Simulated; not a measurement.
# BN: two normal modes frozen in, part 4 of 4

A grid of calculations on BN (P6_3mc, No. 186; 4 atoms in the cell), to see where the energy is lowest and how it rises around there.

DFT LDA, scalar-relativistic, plane waves, PAW.

### Step 17. Changing settings: chi_scale 0.3, dr2_threshold 1.0e-05

input.yaml reads:

```yaml
crystal:
  lattice:
    - [2.5233274279, 0.0, 0.0]
    - [-1.261663714, 2.1852656546, 0.0]
    - [0.0, 0.0, 4.1752150364]
  atoms:
    - { symbol: B, position: [0.6666666667, 0.3333333333, 0.9853382137] }
    - { symbol: B, position: [0.3333333333, 0.6666666667, 0.5140792483] }
    - { symbol: "N", position: [0.6666666667, 0.3333333333, 0.6186026259] }
    - { symbol: "N", position: [0.3333333333, 0.6666666667, 0.1319799121] }
basis:
  ecutwfc: 520.0
kpoints:
  mp_grid: { grid: [12, 12, 6] }
hamiltonian:
  xc: lda
  pseudopotentials: { kind: paw }
scf:
  occupations: { method: gaussian, width: 0.05 }
  initial_density: { chi_scale: 0.3 }
  convergence: { dr2_threshold: 1.0e-05 }
output:
  forces: true
  eigenvalues: true
  stress: true
```

Launch:

```bash
$ dft run input.yaml --threads 1 --pin off --max-ram 2048MiB --backend cpu --events-out ev --progress --plain --runs-dir out
```

Output (excerpt; [...] marks lines left out):

```text
Warning: scf.convergence.dr2_threshold = 1e-5 eV is looser than this run's default, which is 1e-7 eV or tighter. The error in the forces grows as the threshold's square root, so leave the key out unless less accurate forces are enough
Warning: output.stress: scf.convergence.dr2_threshold = 1e-5 eV is looser than the 4e-10 eV advised for a printed stress (1e-10 eV for each atom of the cell: 4). What an SCF threshold leaves in a stress goes as its square root, and in the free energy as the threshold itself, and one [...]
Warning: RAYON_NUM_THREADS=1 ignored (pool sized by the plan → 1); use --threads N
[...]
Pseudopotentials: kind: paw
[...]
SCF converged after 7 iterations
Free energy (F): -1052.647593 eV
[...]
E sigma→0 (E₀):  -1052.647593 eV
Fermi energy:    14.084381 eV
[...]
--- Forces (eV/Å), atoms counted from 1 ---
  atom   1  B      0.00000000    -0.00000000     3.16880387
  atom   2  B     -0.00000000     0.00000000    -2.92857674
  atom   3  N     -0.00000000     0.00000000     1.71274759
  atom   4  N      0.00000000    -0.00000000    -1.95313172
[...]
--- Stress (GPa, compression-positive) ---
        1.895655       0.000000      -0.000000
        0.000000       1.895655       0.000000
       -0.000000      -0.000000      -0.820410
  P = ⅓ Tr σ = 0.9903 GPa (9.903 kbar)
--- Band table (eV; the first three rows and the last of 100) ---
  k-point 0: bands = ["-9.1415", "-4.6207", "0.2830", "9.0419", "9.0419", "11.2408", "11.7916", "11.7916", "19.8256", "19.8256", "20.1854", "21.3150"]
[...]
```

It took 8.3 s on 1 thread of Arm Neoverse N1, shared host; peak memory 0.28 GiB.

| run | ending | energy change | pressure (GPa) | gap (eV) | force (eV/Å) | cycles | time |
| --- | --- | --- | --- | --- | --- | --- | --- |
| step 16 | converged | 0 | 1.0 | 4.59 | 3.17 | 6 | 6.5 s |
| variant | converged | 0.0 meV/atom | 1.0 | 4.59 | 3.17 | 7 | 8.3 s |

With the changed start and convergence setting the energy agrees within 0.5 meV/atom. Cost: 7 SCF cycles against 6.

### Step 18. Point (−0.083 Å, −0.04 Å)

input.yaml reads:

```yaml
crystal:
  lattice:
    - [2.5233274279, 0.0, 0.0]
    - [-1.261663714, 2.1852656546, 0.0]
    - [0.0, 0.0, 4.1752150364]
  atoms:
    - { symbol: B, position: [0.6360450575, 0.3333333333, 0.9901283861] }
    - { symbol: B, position: [0.3639549425, 0.6666666667, 0.5092890759] }
    - { symbol: "N", position: [0.6994408517, 0.3333333333, 0.6208321736] }
    - { symbol: "N", position: [0.3005591483, 0.6666666667, 0.1297503644] }
basis:
  ecutwfc: 520.0
kpoints:
  mp_grid: { grid: [12, 12, 6] }
hamiltonian:
  xc: lda
  pseudopotentials: { kind: paw }
scf:
  occupations: { method: gaussian, width: 0.05 }
output:
  forces: true
  stress: true
  eigenvalues: true
```

Launch:

```bash
$ dft run input.yaml --threads 1 --pin off --max-ram 2048MiB --backend cpu --events-out ev --progress --plain --runs-dir out
```

Output (excerpt; [...] marks lines left out):

```text
Warning: RAYON_NUM_THREADS=1 ignored (pool sized by the plan → 1); use --threads N
[...]
[... 4 set-up lines as earlier in the session ...]
[...]
Crystal: 4 atoms, lattice volume = 23.023 Å³
Basis set: ecut = 520 eV, 627 PW (Γ)
[...]
  atom   3  N     -0.99237518    -0.03653348     1.18690080
  atom   4  N      0.94782446     0.03674745    -1.29541612
[...]
--- Stress (GPa, compression-positive) ---
       -0.782291       2.829838      -0.859641
        2.829838       1.310621      -0.057238
       -0.859641      -0.057238       0.000363
  P = ⅓ Tr σ = 0.1762 GPa (1.762 kbar)
--- Band table (eV; the first three rows and the last of 436) ---
  k-point 0: bands = ["-9.0813", "-4.6535", "0.3254", "9.1428", "9.3275", "11.3182", "11.4776", "11.7049", "19.5586", "20.0357", "20.1371", "21.6135"]
[...]
```

It took 27 s on 1 thread of Arm Neoverse N1, shared host; peak memory 0.45 GiB.

On the map this point reads 0.238 eV.

### Step 19. All points together

16 points were computed, 33 more follow by symmetry. Energies in eV, from the relaxed high-symmetry cell:

```
amplitude of mode 12 (1136 cm⁻¹), largest displacement (Å) ↓, amplitude of mode 4 (476 cm⁻¹), largest displacement (Å) →  −0.124  −0.083  −0.041  0.000  0.041  0.083  0.124
                                                                                                                    0.06   0.532   0.367   0.268  0.235  0.268  0.367  0.532
                                                                                                                    0.04   0.404   0.238   0.138  0.105  0.138  0.238  0.404
                                                                                                                    0.02   0.327   0.160   0.060  0.026  0.060  0.160  0.327
                                                                                                                    0.00   0.302   0.134   0.033  0.000  0.033  0.134  0.302
                                                                                                                   −0.02   0.327   0.160   0.060  0.026  0.060  0.160  0.327
                                                                                                                   −0.04   0.404   0.238   0.138  0.105  0.138  0.238  0.404
                                                                                                                   −0.06   0.532   0.367   0.268  0.235  0.268  0.367  0.532
```

The largest force on an atom (eV/Å) at each point:

```csv
"amplitude of mode 12 (1136 cm⁻¹), largest displacement (Å) ↓, amplitude of mode 4 (476 cm⁻¹), largest displacement (Å) →",−0.124,−0.083,−0.041,0.000,0.041,0.083,0.124
0.06,3.25,3.20,3.18,3.17,3.18,3.20,3.25
0.04,2.29,2.18,2.12,2.10,2.12,2.18,2.29
0.02,1.61,1.24,1.09,1.04,1.09,1.24,1.61
0.00,1.48,0.98,0.48,0.00,0.48,0.98,1.48
−0.02,1.61,1.24,1.09,1.04,1.09,1.24,1.61
−0.04,2.29,2.18,2.12,2.10,2.12,2.18,2.29
−0.06,3.25,3.20,3.18,3.17,3.18,3.20,3.25
```

### Step 20. Summary of results

This closing draws on all 4 parts. Changes of volume or cell count from the first structure of part 1.

| quantity | value |
| --- | --- |
| relaxed cell | a = 2.523 Å, b = 2.523 Å, c = 4.175 Å, α = 90.00°, β = 90.00°, γ = 120.00° |
| space group (0.01 Å) | P6_3mc (No. 186) |
| volume | 5.76 Å³/atom |
| lowest point | (0.000 Å, 0.00 Å), 0.000 eV |
| highest computed point | (−0.124 Å, −0.06 Å), 0.532 eV above the lowest |
| modes | 12 from 0 to 1136 cm⁻¹ |
| largest force on an atom (eV/Å) | 0.00 at (0.000 Å, 0.00 Å) to 3.25 at (−0.124 Å, −0.06 Å); 0.00 at the lowest point |
| time for all points | 6 min on 1 thread, shared host |
| step 10, run with occupations.method fermi_dirac, occupations.width 0.3, ecutwfc left out (against step 9) | +4.3 meV/atom |
| step 14, run with ecutwfc 500 eV, mp_grid.grid [4, 4, 2] (against step 13) | +20.2 meV/atom; the pressure goes from 0.1 to 0.6 GPa; the gap on the mesh goes from 4.89 to 6.02 eV |
| step 17, run with chi_scale 0.3, dr2_threshold 1.0e-05 (against step 16) | 0.0 meV/atom |

In words: The relaxed volume is 3.6 % smaller than at the start. The cell is stable against its own zone-centre modes, which says nothing of other wave vectors. The lowest computed point is at (0.000 Å, 0.00 Å), which is the relaxed high-symmetry cell itself. No other kind of well shows on this grid. The highest computed point, (−0.124 Å, −0.06 Å), lies 0.532 eV above the lowest. Round the minimum the two coordinates are nearly uncoupled.

The gaps are Kohn-Sham values of a semilocal functional, not quasiparticle or optical gaps. Such gaps usually fall short of the measured ones.
